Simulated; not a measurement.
# IrW3: what a guessed cell relaxes into, part 2 of 3

The task: take a trial cell of IrW3 to zero force and stress, then test the end with a random kick.

DFT PBE, scalar-relativistic, plane waves, PAW. The steps go on from the part before.

**5. Final relaxation**

The end of the coarse run is made exact in the group found at a tolerance of 0.06 Å and reduced to its primitive cell.

Input file input.yaml:

```yaml
crystal:
  lattice:
    - [2.7973901964, 0.0, 0.0]
    - [-1.3986950982, 2.4226109744, 0.0]
    - [0.0, 0.0, 9.3776233476]
  atoms:
    - { symbol: Ir, position: [0.6666666667, 0.3333333333, 0.0] }
    - { symbol: W, position: [0.6666666667, 0.3333333333, 0.5] }
    - { symbol: W, position: [0.3333333333, 0.6666666667, 0.2379082161] }
    - { symbol: W, position: [0.3333333333, 0.6666666667, 0.7620917839] }
basis:
  ecutwfc: 420
kpoints:
  mp_grid: { grid: [18, 18, 6] }
hamiltonian:
  xc: pbe
scf:
  occupations: { method: gaussian, width: 0.1 }
output:
  forces: true
  stress: true
  eigenvalues: true
  write_density: true
  write_potential: true
  elf: true
  volumetric_format: npy
relax:
  adjacent_minimum: "off"
  f_tol: 0.01
  max_steps: 80
  cell: { stress_tol: 0.05 }
```

On the command line:

```bash
$ dft run input.yaml --threads 1 --pin off --max-ram 2560MiB --backend cpu --events-out ev --progress --plain --runs-dir out
```

The program printed:

```text
Warning: RAYON_NUM_THREADS=1 ignored (pool sized by the plan → 1); use --threads N
Engine: dft, x86_64-unknown-linux-gnu
Pseudopotentials: kind: paw
Pseudopotential: Ir, paw, valence charge 17, recommended cutoff 420 eV (normal), Ir.paw
Pseudopotential: W, paw, valence charge 14, recommended cutoff 420 eV (normal), W.paw
Functional definition: PBE
  parameter kappa = 0.804
  parameter beta = 0.06672455060314922
  exchange = pbe_x(kappa = kappa, mu = beta*pi^2/3)
  correlation = pbe_c(beta = beta)
Crystal: 4 atoms, lattice volume = 63.552 Å³
Basis set: ecut = 420 eV, 1267 PW (Γ), exchange–correlation on 40×40×128 points (8 copies of the dense FFT grid, shifted against one another)
Bands: 36, of which v1, the nominal top of the filled ones, is band 30 counted from 1 (29 counted from 0)
Symmetry: 12 space group operations
Space group: P-6m2 (ITA 187), of the structure as read, at distance tolerance 4.0e-5 Å
k-points: 148 of 1944 (time reversal used)
Non-local potential: Ir, projectors of the file, l = 0: 3, l = 1: 2, l = 2: 2, l = 3: 1
Non-local potential: W, projectors of the file, l = 0: 3, l = 1: 2, l = 2: 2, l = 3: 1
PAW form: soft (Blöchl's): semilocal exchange-correlation on the pseudo side does not see the compensation charge
PAW one-centre angular grid: Ir, 590 points (default); XC on 64 Gauss nodes
PAW one-centre angular grid: W, 590 points (default); XC on 64 Gauss nodes
Initial density: superposition of atomic densities (neutral atoms: chi_scale 0, normalization atom), corrected by the library's trained network
Initial wavefunctions: pseudopotential atomic-orbital guess
Functional: x = pbe(κ = 0.804, μ = 0.2195149727645171), c = pbe(β = 0.06672455060314922)
SCF iter   1: F=—  HF=-43089.213614 eV  |F-HF|=—  |Δ(HF+E_count)|=         —  Δρ=8.30e-3  dr2=3.10e-2  ethr=1.77e-3  ⟨swp⟩=5.0  Hψ=18108  notcnv=0
preconditioner: auto → Kerker (q_TF=auto, 2.695 Å⁻¹)  [metal: Δε(μ)=0.000 eV  Ē_g=5.339 eV  σ=0.100 eV  W_gap=0.00  n_scr=26 (ndim 8)  ℏωp=24.2 eV  f_vac=0.000  D(μ)=2.97/eV (n_scr^D=26)]
SCF iter   2: F=—  HF=-43089.214182 eV  |F-HF|=—  |Δ(HF+E_count)|=   5.68e-4  Δρ=4.96e-3  dr2=1.05e-2  ethr=5.25e-5  ⟨swp⟩=1.8  Hψ=6876  notcnv=0
SCF iter   3: F=—  HF=-43089.213747 eV  |F-HF|=—  |Δ(HF+E_count)|=   4.35e-4  Δρ=6.21e-4  dr2=4.16e-4  ethr=1.78e-5  ⟨swp⟩=2.1  Hψ=6615  notcnv=0
SCF iter   4: F=—  HF=-43089.213711 eV  |F-HF|=—  |Δ(HF+E_count)|=   3.61e-5  Δρ=1.16e-4  dr2=8.69e-6  ethr=7.05e-7  ⟨swp⟩=1.7  Hψ=6022  notcnv=0
SCF iter   5: F=—  HF=-43089.213691 eV  |F-HF|=—  |Δ(HF+E_count)|=   2.03e-5  Δρ=3.11e-5  dr2=1.40e-6  ethr=1.47e-8  ⟨swp⟩=2.0  Hψ=7139  notcnv=0
SCF iter   6: F=-43089.213691 eV  HF=-43089.213691 eV  |F-HF|=4.50e-8  |Δ(HF+E_count)|=   8.80e-9  Δρ=5.71e-6  dr2=5.75e-8  ethr=1.69e-10  ⟨swp⟩=10.6  Hψ=34838  notcnv=0
SCF 1 converged in 6 iterations: F = -43089.213691 eV  dr2 = 5.75e-8
relax step   1: F+E_penalty+E_count = -43089.21369064 eV  Δ(F+E_penalty+E_count) = +0.000e0 eV  max|allowed force component| = 1.206e-1 eV/Å  Δτ_max = 0.0000 Å  P = -0.679 GPa  Ω = 63.552 Å³  (6 SCF iters, dr2 threshold 1.00e-7 eV, accepted)
Crystal: 4 atoms, lattice volume = 62.763 Å³
Basis set: ecut = 420 eV, 1219 PW (Γ), exchange–correlation on 40×40×128 points (8 copies of the dense FFT grid, shifted against one another)
Initial density: handed on by an earlier stage of this run
Initial wavefunctions: those handed on with the density
iter 1 solved again at ethr=9.12e-5 eV; its pass at ethr=3.10e-3 eV (dr2=5.38e-2 eV) is discarded
SCF iter   1: F=—  HF=-43089.204090 eV  |F-HF|=—  |Δ(HF+E_count)|=         —  Δρ=3.64e-3  dr2=5.20e-2  ethr=9.12e-5  ⟨swp⟩=1.0  Hψ=23190  notcnv=0
preconditioner: auto → Kerker (q_TF=auto, 2.700 Å⁻¹)  [metal: Δε(μ)=0.001 eV  Ē_g=5.396 eV  σ=0.100 eV  W_gap=0.01  n_scr=26 (ndim 8)  ℏωp=24.4 eV  f_vac=0.000  D(μ)=2.88/eV (n_scr^D=26)]
SCF iter   2: F=—  HF=-43089.202632 eV  |F-HF|=—  |Δ(HF+E_count)|=   1.46e-3  Δρ=2.05e-3  dr2=1.98e-2  ethr=8.81e-5  ⟨swp⟩=1.0  Hψ=5328  notcnv=0
SCF iter   3: F=—  HF=-43089.201704 eV  |F-HF|=—  |Δ(HF+E_count)|=   9.28e-4  Δρ=2.52e-4  dr2=2.57e-4  ethr=3.35e-5  ⟨swp⟩=1.0  Hψ=5328  notcnv=0
SCF iter   4: F=—  HF=-43089.201675 eV  |F-HF|=—  |Δ(HF+E_count)|=   2.81e-5  Δρ=5.71e-5  dr2=9.57e-6  ethr=4.36e-7  ⟨swp⟩=1.3  Hψ=5648  notcnv=0
iter 5 did not close the SCF: its close was put off for the readings that it lacked (scf_convergence_deferred on its scf_iter line)
SCF iter   5: F=-43089.201674 eV  HF=-43089.201675 eV  |F-HF|=2.50e-7  |Δ(HF+E_count)|=   8.76e-7  Δρ=1.70e-5  dr2=3.34e-7  ethr=1.62e-8  ⟨swp⟩=2.1  Hψ=6841  notcnv=0
SCF iter   6: F=-43089.201675 eV  HF=-43089.201675 eV  |F-HF|=5.52e-9  |Δ(HF+E_count)|=   2.86e-8  Δρ=3.21e-6  dr2=9.54e-9  ethr=5.66e-10  ⟨swp⟩=7.5  Hψ=33305  notcnv=0
SCF 2 converged in 6 iterations: F = -43089.201675 eV  dr2 = 9.54e-9
relax step   2: F+E_penalty+E_count = -43089.20167452 eV  Δ(F+E_penalty+E_count) = +1.202e-2 eV  max|allowed force component| = 3.705e-1 eV/Å  Δτ_max = 0.0272 Å  P = +2.839 GPa  Ω = 62.763 Å³  energy of the carried Pulay correction = +3.464e-4 eV  (6 SCF iters, dr2 threshold 4.00e-7 eV, rejected (line search))
Crystal: 4 atoms, lattice volume = 63.409 Å³
iter 1 solved again at ethr=5.64e-5 eV; its pass at ethr=3.10e-3 eV (dr2=3.33e-2 eV) is discarded
SCF iter   1: F=—  HF=-43089.217489 eV  |F-HF|=—  |Δ(HF+E_count)|=         —  Δρ=2.82e-3  dr2=3.35e-2  ethr=5.64e-5  ⟨swp⟩=1.0  Hψ=23735  notcnv=0
preconditioner: auto → Kerker (q_TF=auto, 2.696 Å⁻¹)  [metal: Δε(μ)=0.019 eV  Ē_g=5.363 eV  σ=0.100 eV  W_gap=0.11  n_scr=26 (ndim 8)  ℏωp=24.2 eV  f_vac=0.000  D(μ)=3.05/eV (n_scr^D=38)]
SCF iter   2: F=—  HF=-43089.216606 eV  |F-HF|=—  |Δ(HF+E_count)|=   8.83e-4  Δρ=1.57e-3  dr2=1.26e-2  ethr=5.64e-5  ⟨swp⟩=1.0  Hψ=5328  notcnv=0
SCF iter   3: F=—  HF=-43089.216041 eV  |F-HF|=—  |Δ(HF+E_count)|=   5.65e-4  Δρ=2.00e-4  dr2=2.03e-4  ethr=2.13e-5  ⟨swp⟩=1.0  Hψ=5328  notcnv=0
SCF iter   4: F=—  HF=-43089.216022 eV  |F-HF|=—  |Δ(HF+E_count)|=   1.91e-5  Δρ=5.01e-5  dr2=5.89e-6  ethr=3.44e-7  ⟨swp⟩=1.1  Hψ=5372  notcnv=0
SCF iter   5: F=—  HF=-43089.215997 eV  |F-HF|=—  |Δ(HF+E_count)|=   2.53e-5  Δρ=1.23e-5  dr2=1.55e-7  ethr=9.99e-9  ⟨swp⟩=2.0  Hψ=7116  notcnv=0
SCF iter   6: F=—  HF=-43089.216007 eV  |F-HF|=—  |Δ(HF+E_count)|=   1.01e-5  Δρ=2.25e-6  dr2=6.01e-9  ethr=2.63e-10  ⟨swp⟩=2.3  Hψ=6855  notcnv=0
SCF iter   7: F=—  HF=-43089.216007 eV  |F-HF|=—  |Δ(HF+E_count)|=  5.02e-10  Δρ=4.08e-7  dr2=1.21e-10  ethr=1.02e-11  ⟨swp⟩=2.3  Hψ=7236  notcnv=0
SCF iter   8: F=-43089.216007 eV  HF=-43089.216007 eV  |F-HF|=0.00e0  |Δ(HF+E_count)|=  2.91e-11  Δρ=7.75e-8  dr2=3.68e-12  ethr=1.00e-12  ⟨swp⟩=6.4  Hψ=23698  notcnv=0
SCF 3 converged in 8 iterations: F = -43089.216007 eV  dr2 = 3.68e-12
relax step   3: F+E_penalty+E_count = -43089.21600705 eV  Δ(F+E_penalty+E_count) = -2.316e-3 eV  max|allowed force component| = 5.449e-3 eV/Å  Δτ_max = 0.0066 Å  P = -0.088 GPa  Ω = 63.409 Å³  energy of the carried Pulay correction = +6.239e-5 eV  (8 SCF iters, accepted)
Crystal: 4 atoms, lattice volume = 63.390 Å³
iter 1 solved again at ethr=6.99e-9 eV; its pass at ethr=3.10e-3 eV (dr2=4.13e-6 eV) is discarded
SCF iter   1: F=—  HF=-43089.216047 eV  |F-HF|=—  |Δ(HF+E_count)|=         —  Δρ=4.33e-5  dr2=4.12e-6  ethr=6.99e-9  ⟨swp⟩=2.0  Hψ=22583  notcnv=0
preconditioner: auto → Kerker (q_TF=auto, 2.696 Å⁻¹)  [metal: Δε(μ)=0.022 eV  Ē_g=5.356 eV  σ=0.100 eV  W_gap=0.12  n_scr=26 (ndim 8)  ℏωp=24.2 eV  f_vac=0.000  D(μ)=3.00/eV (n_scr^D=38)]
SCF iter   2: F=—  HF=-43089.216022 eV  |F-HF|=—  |Δ(HF+E_count)|=   2.51e-5  Δρ=2.40e-5  dr2=1.46e-6  ethr=6.99e-9  ⟨swp⟩=1.0  Hψ=5328  notcnv=0
SCF iter   3: F=—  HF=-43089.216022 eV  |F-HF|=—  |Δ(HF+E_count)|=   1.48e-7  Δρ=3.01e-6  dr2=3.26e-8  ethr=2.47e-9  ⟨swp⟩=1.1  Hψ=5341  notcnv=0
iter 4 did not close the SCF: its close was put off for the readings that it lacked (scf_convergence_deferred on its scf_iter line)
SCF iter   4: F=-43089.216022 eV  HF=-43089.216022 eV  |F-HF|=1.84e-9  |Δ(HF+E_count)|=   5.44e-9  Δρ=8.14e-7  dr2=2.07e-9  ethr=5.52e-11  ⟨swp⟩=1.2  Hψ=5406  notcnv=0
iter 5 did not close the SCF: its close was put off for the readings that it lacked (scf_convergence_deferred on its scf_iter line)
SCF iter   5: F=-43089.216022 eV  HF=-43089.216022 eV  |F-HF|=1.60e-10  |Δ(HF+E_count)|=  2.18e-10  Δρ=3.39e-7  dr2=1.86e-10  ethr=3.51e-12  ⟨swp⟩=2.0  Hψ=7299  notcnv=0
SCF iter   6: F=-43089.216022 eV  HF=-43089.216022 eV  |F-HF|=7.28e-12  |Δ(HF+E_count)|=  1.46e-11  Δρ=5.69e-8  dr2=5.54e-12  ethr=1.00e-12  ⟨swp⟩=5.0  Hψ=23607  notcnv=0
SCF 4 converged in 6 iterations: F = -43089.216022 eV  dr2 = 5.54e-12
relax step   4: F+E_penalty+E_count = -43089.21602207 eV  Δ(F+E_penalty+E_count) = -1.502e-5 eV  max|allowed force component| = 4.329e-4 eV/Å  Δτ_max = 0.0003 Å  P = +0.012 GPa  Ω = 63.390 Å³  energy of the carried Pulay correction = +7.094e-5 eV  (6 SCF iters, accepted)
Initial wavefunctions: pseudopotential atomic-orbital guess (no wavefunctions were taken with the density)
iter 1 solved again at ethr=5.12e-8 eV; its pass at ethr=3.10e-3 eV (dr2=3.02e-5 eV) is discarded
SCF iter   1: F=—  HF=-43089.215971 eV  |F-HF|=—  |Δ(HF+E_count)|=         —  Δρ=1.17e-5  dr2=1.26e-8  ethr=5.12e-8  ⟨swp⟩=4.0  Hψ=31577  notcnv=0
SCF iter   2: F=—  HF=-43089.215957 eV  |F-HF|=—  |Δ(HF+E_count)|=   1.44e-5  Δρ=6.01e-6  dr2=3.07e-9  ethr=2.13e-11  ⟨swp⟩=3.0  Hψ=11051  notcnv=0
SCF iter   3: F=—  HF=-43089.215957 eV  |F-HF|=—  |Δ(HF+E_count)|=   1.79e-9  Δρ=6.86e-7  dr2=8.12e-11  ethr=5.20e-12  ⟨swp⟩=2.4  Hψ=9299  notcnv=0
iter 4 did not close the SCF: its close was put off for the readings that it lacked (scf_convergence_deferred on its scf_iter line)
SCF iter   4: F=-43089.215957 eV  HF=-43089.215957 eV  |F-HF|=1.46e-11  |Δ(HF+E_count)|=  3.64e-11  Δρ=1.57e-7  dr2=1.45e-11  ethr=1.00e-12  ⟨swp⟩=1.0  Hψ=5328  notcnv=0
iter 5 did not close the SCF: its close was put off for the readings that it lacked (scf_convergence_deferred on its scf_iter line)
SCF iter   5: F=-43089.215957 eV  HF=-43089.215957 eV  |F-HF|=1.46e-11  |Δ(HF+E_count)|=  7.28e-12  Δρ=3.17e-8  dr2=1.59e-12  ethr=1.00e-12  ⟨swp⟩=1.0  Hψ=5328  notcnv=0
iter 6 did not close the SCF: its close was put off for the readings that it lacked (scf_convergence_deferred on its scf_iter line)
SCF iter   6: F=-43089.215957 eV  HF=-43089.215957 eV  |F-HF|=7.28e-12  |Δ(HF+E_count)|=  7.28e-12  Δρ=8.72e-9  dr2=1.84e-13  ethr=1.00e-12  ⟨swp⟩=1.0  Hψ=5328  notcnv=0
iter 7 did not close the SCF: its close was put off for the readings that it lacked (scf_convergence_deferred on its scf_iter line)
SCF iter   7: F=-43089.215957 eV  HF=-43089.215957 eV  |F-HF|=7.28e-12  |Δ(HF+E_count)|=  7.28e-12  Δρ=2.98e-9  dr2=1.50e-14  ethr=1.00e-12  ⟨swp⟩=1.0  Hψ=5328  notcnv=0
SCF iter   8: F=-43089.215957 eV  HF=-43089.215957 eV  |F-HF|=7.28e-12  |Δ(HF+E_count)|=  7.28e-12  Δρ=5.04e-10  dr2=3.23e-16  ethr=1.00e-12  ⟨swp⟩=2.8  Hψ=13849  notcnv=0
SCF 5 converged in 8 iterations: F = -43089.215957 eV  dr2 = 3.23e-16
relax step   5: F+E_penalty+E_count = -43089.21595652 eV  Δ(F+E_penalty+E_count) = +6.556e-5 eV  max|allowed force component| = 4.251e-4 eV/Å  Δτ_max = 0.0000 Å  P = +0.012 GPa  Ω = 63.390 Å³  stress off target by 1.52e-2 GPa  SCF on the basis re-selected at this cell (its energy is not comparable with the rows above)  (8 SCF iters)
basis re-selected at this cell: Δ(F+E_penalty+E_count) = +6.556e-5 eV, ΔP = +0.000 GPa vs the last step (what re-selecting the basis moved, of the pressure what is left beyond the Pulay correction that the steps carried, after the strain that the cell walked since its last selection, with what the two solves' SCF thresholds leave and, on support functions, any second-order correction that the steps lacked; it is no measure of the basis error at this ecutwfc). This SCF's stress stands 1.52e-2 GPa from its target on what of the cell is left free (relax.cell.stress_tol is 5.00e-2 GPa) and its largest allowed force component is 4.25e-4 eV/Å (relax.f_tol is 1.00e-2 eV/Å): within both
SCF converged after 8 iterations
Free energy (F): -43089.215957 eV
Harris-Foulkes:  -43089.215957 eV  (|F-HF|=7.28e-12)
Internal energy: -43089.200973 eV  (E = F + TS)
E sigma→0 (E₀):  -43089.208465 eV
Entropy (-TS):   -0.014984 eV (-3.746 meV/atom)
Fermi energy:    22.311287 eV
--- Per-component energies (eV) ---
  E_band       = -376.191296
  E_kinetic    = 1970.198549
  E_local      = -3306.255692  (includes V_loc(G=0)·N_el)
  E_nonlocal   = 74.055559
  E_hartree    = 1253.660674
  E_xc         = -1067.875788
  E_vxc        = -1015.306591  (∫ρ·V_xc dr)
  E_paw        = -34910.435926  (= ΣΔE_a)
  E_vpaw       = -606.204357  (= ΣTr[D̂ρ^β])
  E_aug_tail   = -0.000113  (compensation charges beyond the density's cutoff)
  E_ewald      = -7102.548236
  E_smearing   = -0.014984  (= −TS)
  E_closure    = 0.000000  (closes the sum)
  Σ components = -43089.215957   (vs F -43089.215957, Δ=0.00e0)
--- Forces (eV/Å), atoms counted from 1 ---
  atom   1  Ir     0.00000000     0.00000000     0.00000000
  atom   2  W      0.00000000    -0.00000000     0.00000000
  atom   3  W      0.00000000     0.00000000     0.00042512
  atom   4  W      0.00000000     0.00000000    -0.00042512
  max |Σ_I F_I| component: 2.78e-17 eV/Å
--- Stress (GPa, compression-positive) ---
        0.011014       0.000000       0.000000
        0.000000       0.011014       0.000000
        0.000000       0.000000       0.015223
  P = ⅓ Tr σ = 0.0124 GPa (0.124 kbar)
--- Band table (eV; the first three rows and the last of 148) ---
  k-point 0: bands = ["-70.1482", "-51.4416", "-51.4302", "-51.3740", "-27.0455", "-26.7921", "-26.7921", "-16.0707", "-15.8005", "-15.4231", "-15.1237", "-15.1237", "-15.1071", "-15.1071", "-15.0380", "-15.0380", "12.6961", "14.7773", "15.1310", "15.9979", "19.1750", "19.1750", "19.3691", "20.2925", "20.6125", "20.6125", "20.6488", "21.8247", "21.8247", "22.2754", "22.2754", "22.3474", "22.5101", "22.5101", "24.9186", "24.9186"]
  k-point 1: bands = ["-70.1482", "-51.4416", "-51.4301", "-51.3740", "-27.0455", "-26.7921", "-26.7921", "-16.0740", "-15.7946", "-15.4258", "-15.1237", "-15.1237", "-15.1070", "-15.1070", "-15.0380", "-15.0380", "12.7557", "14.4556", "15.3459", "16.0485", "19.1748", "19.1748", "19.4352", "20.3662", "20.6093", "20.6093", "20.6262", "21.8417", "21.8417", "22.1631", "22.2191", "22.2191", "22.5721", "22.5721", "24.8446", "24.8446"]
  k-point 2: bands = ["-70.1482", "-51.4417", "-51.4300", "-51.3740", "-27.0455", "-26.7921", "-26.7921", "-16.0802", "-15.7828", "-15.4314", "-15.1239", "-15.1239", "-15.1068", "-15.1068", "-15.0381", "-15.0381", "12.9100", "14.0343", "15.5068", "16.1588", "19.1743", "19.1743", "19.5859", "20.4977", "20.6030", "20.6030", "20.6682", "21.7139", "21.8912", "21.8912", "22.1188", "22.1188", "22.6715", "22.6715", "24.7102", "24.7102"]
  k-point 147: bands = ["-70.1147", "-51.3241", "-51.3241", "-51.2803", "-27.1128", "-27.1077", "-26.9728", "-15.9385", "-15.9197", "-15.9043", "-15.8604", "-15.8583", "-15.7451", "-15.6033", "-15.5120", "-15.4700", "17.2488", "17.6890", "17.7796", "17.8964", "18.0962", "18.9506", "19.0985", "19.8190", "20.0463", "20.4662", "20.6749", "20.8018", "21.8949", "22.4550", "23.8334", "23.8808", "24.0814", "25.7065", "25.7280", "26.0985"]
--- Relaxed structure (4 steps of the walk, 3 accepted, 1 SCFs on fresh bases) ---
  F+E_penalty+E_count = -43089.21595652 eV   max|allowed force component| = 4.251e-4 eV/Å   (the final SCF, on the basis selected at the relaxed cell)
  cell:  # Å, volume = 63.3898 Å³
    - [2.7907310658725555, 4.3201650696191275e-33, 0.0]
    - [-1.3953655329362777, 2.4168439981760566, 0.0]
    - [0.0, 0.0, 9.398369563195443]
  atoms:
    - { symbol: Ir, position: [0.6666666666666666, 0.33333333333333326, 0.0] }
    - { symbol: W, position: [0.6666666666666666, 0.33333333333333326, 0.5] }
    - { symbol: W, position: [0.3333333333333333, 0.6666666666666666, 0.23858236592165188] }
    - { symbol: W, position: [0.3333333333333333, 0.6666666666666666, 0.7614176340783481] }
```

Wall time 4.7 min (1 thread of Intel Xeon at 2.50GHz (Skylake/Cascade Lake), shared host); peak memory 0.55 GiB.

The steps of the relaxation:

| step | energy from step 1 (eV/cell) | largest force component (eV/Å) | pressure (GPa) | volume (Å³) |
| --- | --- | --- | --- | --- |
| 1 | 0.0000 | 0.1206 | -0.68 | 63.55 |
| 2 | 0.0120 | 0.3705 | 2.84 | 62.76 |
| 3 | -0.0023 | 0.0054 | -0.09 | 63.41 |
| 4 | -0.0023 | 0.0004 | 0.01 | 63.39 |
| 5 | -0.0023 | 0.0004 | 0.01 | 63.39 |

Step 1 is the start. Step 5 repeats the geometry before it on a plane-wave basis chosen anew for that cell, so its energy need not be comparable with the rows above. Step 2 was tried and not accepted.

|  | before | after | change |
| --- | --- | --- | --- |
| a (Å) | 2.797 | 2.791 | -0.2 % |
| b (Å) | 2.797 | 2.791 | -0.2 % |
| c (Å) | 9.378 | 9.398 | +0.2 % |
| volume (Å³/atom) | 15.89 | 15.85 | -0.3 % |
| shortest distance (Å) | 2.754 | 2.761 | +0.3 % |
| space group (0.01 Å) | P-6m2 | P-6m2 | same |

Forces and stress were held to the start's 12 operations: a distortion of lower symmetry was not tested.

Density in a lattice plane of the grid's cell (edges 2.79 and 9.40 Å, at 0.333 of the third edge), which holds Ir and W.

Ten even steps from ' ' (0.26 e/Å³) to '@' (8.93 e/Å³):
```
      ..==****::
                
                
                
  ....          
                
                
                
        --++==::
      ..++==++==
        --++==::
                
                
                
  ....          
                
                
                
      ..==****::
      ::##@@@@++
```
Columns run along the first of these edges and rows up along the second, over one cell in 8 and 20 even steps from the bottom left corner. Atoms in the plane (fractional): Ir at (0.67, 0.00), W at (0.67, 0.50).

ELF in the same plane.

Values, 12 rows by 6 columns:
```
0.32 0.32 0.32 0.38 0.45 0.38
0.21 0.19 0.22 0.39 0.47 0.39
0.34 0.51 0.37 0.29 0.42 0.29
0.26 0.19 0.26 0.47 0.56 0.47
0.22 0.41 0.23 0.35 0.57 0.35
0.35 0.35 0.38 0.68 0.09 0.64
0.22 0.41 0.23 0.35 0.57 0.35
0.26 0.19 0.26 0.47 0.56 0.47
0.34 0.51 0.37 0.29 0.42 0.29
0.21 0.19 0.22 0.39 0.47 0.39
0.32 0.32 0.32 0.38 0.45 0.38
0.34 0.34 0.36 0.67 0.35 0.65
```
Columns run along the first of these edges and rows up along the second, over one cell in 6 and 12 even steps from the bottom left corner. Atoms in the plane (fractional): Ir at (0.67, 0.00), W at (0.67, 0.50).

Both are smooth fields of the valence electrons: close to the nuclei they are not physical.

The highest ELF values outside the cores: 0.60 between the atoms, 1.7 Å from W.

**6. Reference for the kick test**

Input file input.yaml:

```yaml
crystal:
  lattice:
    - [1.3953655329, -2.4168439982, 0.0]
    - [-4.1860965988, -2.4168439982, 0.0]
    - [0.0, 0.0, -9.3983695632]
  atoms:
    - { symbol: Ir, position: [0.0, 0.6666666667, 0.0] }
    - { symbol: Ir, position: [0.5, 0.1666666667, 0.0] }
    - { symbol: W, position: [0.0, 0.6666666667, 0.5] }
    - { symbol: W, position: [0.5, 0.1666666667, 0.5] }
    - { symbol: W, position: [0.5, 0.8333333333, 0.7614176341] }
    - { symbol: W, position: [0.0, 0.3333333333, 0.7614176341] }
    - { symbol: W, position: [0.5, 0.8333333333, 0.2385823659] }
    - { symbol: W, position: [0.0, 0.3333333333, 0.2385823659] }
basis:
  ecutwfc: 420
kpoints:
  mp_grid: { grid: [8, 4, 4] }
hamiltonian:
  xc: pbe
scf:
  occupations: { method: gaussian, width: 0.2 }
  lower_state_search: "off"
output:
  forces: true
  stress: true
  eigenvalues: true
```

On the command line:

```bash
$ dft run input.yaml --threads 1 --pin off --max-ram 2560MiB --backend cpu --events-out ev --progress --plain --runs-dir out
```

The program printed, cut to the lines that bear on the results:

```text
Warning: RAYON_NUM_THREADS=1 ignored (pool sized by the plan → 1); use --threads N
[...]
[... 4 set-up lines as earlier in the session ...]
[...]
Crystal: 8 atoms, lattice volume = 126.780 Å³
[...]
  atom   5  W      0.00031018     0.00017908    -0.01534777
  atom   6  W      0.00031018     0.00017908    -0.01534777
  atom   7  W      0.00031018     0.00017908     0.01534777
  atom   8  W      0.00031018     0.00017908     0.01534777
[...]
--- Stress (GPa, compression-positive) ---
        0.449631       0.373873       0.000000
        0.373873       0.017920       0.000000
        0.000000       0.000000      -0.063937
  P = ⅓ Tr σ = 0.1345 GPa (1.345 kbar)
--- Band table (eV; the first three rows and the last of 45) ---
[...]
```

It took 43 s on 1 thread of Intel Xeon at 2.50GHz (Skylake/Cascade Lake), shared host; peak memory 0.57 GiB.

The cell holds 8 atoms, 2 times the relaxed one.

(Continued in part 3 of 3.)
